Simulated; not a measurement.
The system is AlInSb2.

```xyz
4
Lattice="4.5062 0.0000 0.0000 0.0000 4.5062 0.0000 0.0000 0.0000 6.3488" Properties=species:S:1:pos:R:3 pbc="T T T"
Sb    2.2531    0.0000    4.8672
Sb    0.0000    2.2531    1.4816
In    2.2531    2.2531    3.1744
Al    0.0000    0.0000    0.0000
```

The cell comes from a database or a generator and needn't be the stable form of this composition.

* Program: an electronic-structure code
* Task: single point
* Functional: PBEsol
* Potentials or basis: built-in PAW
* Cutoff: 420 eV (not typed: the program's choice for these potentials)
* k mesh: 6 × 6 × 4
* Occupations: fermi-dirac, width 0.05 eV
* Spin: no spin polarisation

On this cell: pressure -0.7 GPa; largest force 0.010 eV/Å; band gap on the k mesh 0.39 eV, direct.

The same run follows on a disturbed copy (atoms moved at random, drawn with an rms of 0.05 Å):

```xyz
4
Lattice="4.5062 0.0000 0.0000 0.0000 4.5062 0.0000 0.0000 0.0000 6.3488" Properties=species:S:1:pos:R:3 pbc="T T T"
Sb    2.1731    0.0172    4.8906
Sb   -0.0069    2.2617    1.4822
In    2.2564    2.2240    3.2081
Al   -0.0150    0.0336   -0.0047
```

What changes?

The energy moves by +7.6 meV/atom; pressure -0.7 GPa; largest force 0.591 eV/Å; band gap on the k mesh 0.37 eV, direct.

Forces in eV/Å, atoms in the order of the input:
```
Sb   0.505 -0.284 -0.118
Sb   0.034  0.144  0.131
In  -0.082  0.276 -0.212
Al  -0.457 -0.136  0.198
```

Stress tensor (GPa, compression positive):
```
-0.71  0.01 -0.63
 0.01 -0.66 -0.22
-0.63 -0.22 -0.67
```

Caveats: spin-orbit coupling is left out, which moves the levels of the heavy elements; the PAW data sets come from PBE, with cores solved anew for the run's functional, which leaves a small shift of forces and pressure.

A k mesh can miss the band edges.

Run times: of two timed runs behind this (PBEsol single point; inputs of 4 atoms), the shorter needed 14 s of wall time and the longer 30 s, on one thread of Intel Xeon at 2.3 GHz. Launch command: `dft run input.yaml --threads 1 --pin off --max-ram 3584MiB --backend cpu --events-out ev --progress --plain --runs-dir out`. The hosts were shared, so the times are rough. The program was a development build.
